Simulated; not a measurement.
**The first electron to leave Sn⁴⁺**

Aim: remove one electron from each of the outer sub-shells of Sn⁴⁺ ([Kr] 4d10) in turn, let the ion relax, and find the cheapest removal. The parent's configuration is the lowest that an earlier search found at this level.

Program: a radial shooting solver on a logarithmic mesh, Libxc functionals. Level of theory: Dirac Kohn-Sham, BLYP, spin-unpolarised, spherical densities, finite nucleus. These are calculated values, not measurements, unless marked.

1 further run of the same task is left out (set aside as unsound or not needed).

## Step 1: Starting point

* element: tin (Z = 50)
* charge: +4
* electrons: 46
* configuration: [Kr] 4d10
* nuclear rms radius: 4.6519 fm

A shell typed twice in an input gives the lower j, then the higher j.

## Step 2: The parent, Sn⁴⁺

From an earlier run at this level the parent has E = -6176.042096 hartree and these outer levels (eV):

| level | occupation | energy (eV) |
| --- | --- | --- |
| 3p3/2 | 4 | -727.76 |
| 3d3/2 | 4 | -520.77 |
| 3d5/2 | 6 | -512.08 |
| 4s1/2 | 2 | -176.02 |
| 4p1/2 | 2 | -137.05 |
| 4p3/2 | 4 | -129.42 |
| 4d3/2 | 4 | -68.154 |
| 4d5/2 | 6 | -67.073 |

## Step 3: Remove 4d5/2: [Kr] 4d(3/2: 4, 5/2: 5)

Input:

```text
Z 50
configuration [Kr] 4d4 4d5
relativity Dirac
functional b88,lyp
spin unpolarised
j_filling energy
nucleus finite rms 4.6519 fm
c 137.035999084
```

## Step 4: Remove 4d3/2: [Kr] 4d(3/2: 3, 5/2: 6)

Changes since step 3:

```diff
@@ -1,3 +1,3 @@
 Z 50
-configuration [Kr] 4d4 4d5
+configuration [Kr] 4d3 4d6
 relativity Dirac
```

## Step 5: Remove 4p3/2: [Ar] 3d10 4s2 4p(1/2: 2, 3/2: 3) 4d10

Changes since step 4:

```diff
@@ -1,3 +1,3 @@
 Z 50
-configuration [Kr] 4d3 4d6
+configuration [Ar] 3d10 4s2 4p2 4p3 4d10
 relativity Dirac
```

## Step 6: Remove 4p1/2: [Ar] 3d10 4s2 4p(1/2: 1, 3/2: 4) 4d10

Changes since step 5:

```diff
@@ -1,3 +1,3 @@
 Z 50
-configuration [Ar] 3d10 4s2 4p2 4p3 4d10
+configuration [Ar] 3d10 4s2 4p1 4p4 4d10
 relativity Dirac
```

## Step 7: Ion rearranged (move 4d5/2 to 5s1/2 after a removal): [Kr] 4d(3/2: 4, 5/2: 4) 5s1

Changes since step 6:

```diff
@@ -1,3 +1,3 @@
 Z 50
-configuration [Ar] 3d10 4s2 4p1 4p4 4d10
+configuration [Kr] 4d4 4d4 5s1
 relativity Dirac
```

## Step 8: Ion rearranged (move 4d5/2 to 5p1/2 after a removal): [Kr] 4d(3/2: 4, 5/2: 4) 5p(1/2: 1, 3/2: 0)

Changes since step 7:

```diff
@@ -1,3 +1,3 @@
 Z 50
-configuration [Kr] 4d4 4d4 5s1
+configuration [Kr] 4d4 4d4 5p1 5p0
 relativity Dirac
```

Q: Predict the outcome of this session. Wanted: for each run, case; final configuration; Δ-SCF; −ε of the level emptied.

**Answer**, as computed:

| case | final configuration | Δ-SCF (eV) | −ε of the level emptied (eV) |
| --- | --- | --- | --- |
| remove 4d5/2 | [Kr] 4d(3/2: 4, 5/2: 5) | 76.391 | 67.073 |
| remove 4d3/2 | [Kr] 4d(3/2: 3, 5/2: 6) | 77.540 | 68.154 |
| ion rearranged (move 4d5/2 to 5s1/2 after a removal) | [Kr] 4d(3/2: 4, 5/2: 4) 5s1 | 103.80 | - |
| ion rearranged (move 4d5/2 to 5p1/2 after a removal) | [Kr] 4d(3/2: 4, 5/2: 4) 5p(1/2: 1, 3/2: 0) | 114.48 | - |
| remove 4p3/2 | [Ar] 3d10 4s2 4p(1/2: 2, 3/2: 3) 4d10 | 139.86 | 129.42 |
| remove 4p1/2 | [Ar] 3d10 4s2 4p(1/2: 1, 3/2: 4) 4d10 | 147.70 | 137.05 |

**Reading.** Removal from 4d5/2 costs least (76.391 eV), ahead of 4d3/2 (77.540 eV). 4d5/2 is also the highest occupied level of the parent. NIST lists 77.03 eV (measured), between the same two configurations. Spin polarisation and multiplet splitting are left out, so open shells lie too high by an amount that depends on their filling.

**Sources of the measured values.**

From NIST: ionisation energy of Sn⁴⁺ 77.03 ± 0.04 eV.

Cost: 7 timed runs behind this took 0.14 to 0.16 s of wall time each (median 0.14 s), on one thread (processor not recorded).
